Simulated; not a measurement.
# CH₃NSn: trial inputs and their diagnosis

Aim: try 3 inputs for CH₃NSn as typed, read how each ends, and find what has to change.

Computed with an electronic-structure code, Gaussian basis. Level: the settings change from run to run.

**1. The geometry**

The structure was relaxed beforehand with PBE0-D4 in a triple-zeta def2 set. Sn takes a core potential in def2 sets; no spin-orbit term is included.

6 atoms, charge 0, spin multiplicity 1.

Atoms are counted from 1 here; the program's logs count them from 0.

Bond lengths: C1–N2 1.152 Å, C1–H4 1.071 Å, Sn3–H5 1.762 Å, Sn3–H6 1.762 Å. Angles: N2–C1–H4 175.2°, H5–Sn3–H6 93.2°.

**2. Try 1**

File in.yaml:

```yaml
crystal:
  periodic: [false, false, false]
  atoms:
    - {symbol: C, position_ang: [-0.129076, -1.564608, 0.090631]}
    - {symbol: N, position_ang: [-1.054896, -0.896813, -0.065707]}
    - {symbol: Sn, position_ang: [0.866499, 1.136157, 0.007666]}
    - {symbol: H, position_ang: [0.675597, -2.256356, 0.234715]}
    - {symbol: H, position_ang: [-0.011062, 1.665761, -1.424956]}
    - {symbol: H, position_ang: [-0.304960, 1.851958, 1.111450]}
basis:
  gaussian: {orbitals: def2-SVP}
magnetization: {spin_polarized: true, initial_magnetization: 6}
hamiltonian: {xc: {name: BHLYP}, dispersion: d3bj}
scf: {lower_state_search: off}
```

On the command line:

```
dft run in.yaml --threads 2 --pin off --events-out ev --progress --plain --max-ram 4352MiB
```

The log of the run:

```text
Functional definition: BHLYP
  name "BHLYP"
  cite "Becke, J. Chem. Phys. 98, 1372 (1993) doi:10.1063/1.464304"
  cite "Becke, Phys. Rev. A 38, 3098 (1988) doi:10.1103/PhysRevA.38.3098"
  cite "Lee, Yang & Parr, Phys. Rev. B 37, 785 (1988) doi:10.1103/PhysRevB.37.785"
  parameter a = 0.5
  exchange = (1 - a)*b88_x + a*exact_x
  correlation = lyp_c
these checks for a lower state are left out or cut short: stability, starts, cluster_reference, orbital_swaps, neighbouring_geometries, increment
783 factors; integrals over basis functions are off by at most 1.2e-3 eV
mean field evaluation 1: about -8378.6426 eV, gradient 2.7e1 eV
mean field evaluation 2: about -8314.0961 eV, gradient 7.3e1 eV
mean field evaluation 4: about -8383.6427 eV, gradient 4.3e0 eV
mean field evaluation 8: about -8384.0078 eV, gradient 1.1e0 eV
mean field evaluation 16: about -8384.7291 eV, gradient 2.4e-1 eV
mean field evaluation 32: about -8384.7572 eV, gradient 1.5e-5 eV
mean field -8384.75718299 eV, -308.1341430823 hartree, gradient 2.1e-6 eV, S^2 12.023934; 0 other end points of the search recorded, 0 dependent functions left out
reference -8384.75734515 eV, -308.1341490416 hartree; 22, 16 occupied and 47, 53 virtual orbitals, 783 factors
Total energy: -8384.94175696 eV, -308.1409260506 hartree
Checks for a lower state left out: stability, starts, cluster_reference, orbital_swaps, neighbouring_geometries, increment
```

Wall time 2.5 s (2 threads of Arm Neoverse V1, shared host).

**Diagnosis.** It ended without an error, which proves nothing about the input. The spin is set far too high for this molecule. It asks for 6 unpaired electrons; the ground state has 0. Its energy belongs to an excited spin state, not the ground state. Fix: set initial_magnetization back to that of the ground state.

**3. Try 2**

File in.yaml:

```yaml
crystal:
  periodic: [true, true, true]
  atoms:
    - {symbol: C, position_ang: [-0.129076, -1.564608, 0.090631]}
    - {symbol: N, position_ang: [-1.054896, -0.896813, -0.065707]}
    - {symbol: Sn, position_ang: [0.866499, 1.136157, 0.007666]}
    - {symbol: H, position_ang: [0.675597, -2.256356, 0.234715]}
    - {symbol: H, position_ang: [-0.011062, 1.665761, -1.424956]}
    - {symbol: H, position_ang: [-0.304960, 1.851958, 1.111450]}
basis:
  gaussian: {orbitals: def2-SVPD}
hamiltonian: {xc: {name: B97}}
output: {forces: true}
```

The command is unchanged.

The log of the run:

```text
Error: YAML parse error: error: line 2 column 3: crystal: missing field `lattice` (a structure is typed as `lattice` and `atoms`, a molecule's as `atoms` in Å alone, or read from a run's directory, `checkpoint`)
 --> <input>:2:3
  |
1 | crystal:
2 |   periodic: [true, true, true]
  |   ^ crystal: missing field `lattice` (a structure is typed as `lattice` and `atoms`, a molecule's as `atoms` in Å alone, or read from a run's directory, `checkpoint`)
3 |   atoms:
4 |     - {symbol: C, position_ang: [-0.129076, -1.564608, 0.090631]}
  |
```

Wall time 0.05 s (2 threads of Arm Neoverse V1, shared host).

What is wrong: Refused before any calculation. The molecule is marked periodic without a cell. Cure: set periodic to false, or give a lattice.

**4. Try 3**

File in.yaml:

```yaml
crystal:
  periodic: [false, false, false]
  atoms:
    - {symbol: C, position_ang: [-0.090353, -1.095226, 0.054378]}
    - {symbol: N, position_ang: [-0.738427, -0.538088, -0.039424]}
    - {symbol: Sn, position_ang: [0.519899, 0.681694, 0.005367]}
    - {symbol: H, position_ang: [0.472918, -1.353813, 0.164301]}
    - {symbol: H, position_ang: [-0.007743, 1.166033, -0.997469]}
    - {symbol: H, position_ang: [-0.213472, 1.111175, 0.666870]}
basis:
  gaussian: {orbitals: def2-mTZVP}
total_charge: 1
magnetization: {spin_polarized: true, initial_magnetization: 1}
hamiltonian: {xc: {name: BLYP}}
output: {forces: true}
```

Launched as before.

The log of the run, shortened:

```text
Functional definition: BLYP
  name "BLYP"
  cite "Becke, Phys. Rev. A 38, 3098 (1988) doi:10.1103/PhysRevA.38.3098"
  cite "Lee, Yang & Parr, Phys. Rev. B 37, 785 (1988) doi:10.1103/PhysRevB.37.785"
[...]
831 factors; their error is unknown
[...]
mean field -8357.06712938 eV, -307.1165523810 hartree, gradient 4.5e-5 eV, S^2 0.751038; 0 other end points of the search recorded, 0 dependent functions left out
[...]
reference -8357.06741894 eV, -307.1165630221 hartree; 19, 18 occupied and 64, 65 virtual orbitals, 831 factors
Total energy: -8357.06741894 eV, -307.1165630221 hartree
Atom 0 at    -0.090353    -1.095226     0.054378 Å, force     7.974300   -40.069950    -1.068027 eV/Å
Atom 1 at    -0.738427    -0.538088    -0.039424 Å, force   -82.523014    51.185604   -11.433865 eV/Å
Atom 2 at     0.519899     0.681694     0.005367 Å, force    43.624528    -3.584329    -8.172965 eV/Å
Atom 3 at     0.472918    -1.353813     0.164301 Å, force    62.591728   -32.194387    12.184534 eV/Å
Atom 4 at    -0.007743     1.166033    -0.997469 Å, force    -6.921429     7.943692   -17.663014 eV/Å
Atom 5 at    -0.213472     1.111175     0.666870 Å, force   -24.746114    16.719370    26.153336 eV/Å
Dipole moment:     0.090556    -0.591866     0.056258 e Å
```

Run time: 1.9 s. Hardware: 2 threads of Arm Neoverse V1, shared host.

**Diagnosis.** The run converged, but a converged run isn't a right one. The geometry is squeezed well below its size. The shortest distance is 0.63 Å (C1–H4), against 1.07 Å in the relaxed molecule. It also asks for charge 1 and multiplicity 2, another species or state than the molecule above. Its energy is no property of the relaxed molecule. Cure: use the relaxed coordinates, and set charge and spin to those of the species named.

**5. How the tries ended**

```
try            level      ended                                           cause    time
  1   BHLYP/def2-SVP  converged  the spin is set far too high for this molecule   2.5 s
  2    B97/def2-SVPD    refused  the molecule is marked periodic without a cell  0.05 s
  3  BLYP/def2-mTZVP  converged    the geometry is squeezed well below its size   1.9 s
```

In words: 2 converged, 1 refused. A refusal costs next to no computing time. The dangerous case is the input that converges on a wrong geometry, charge, spin, basis or grid: often only a look at the input shows it.
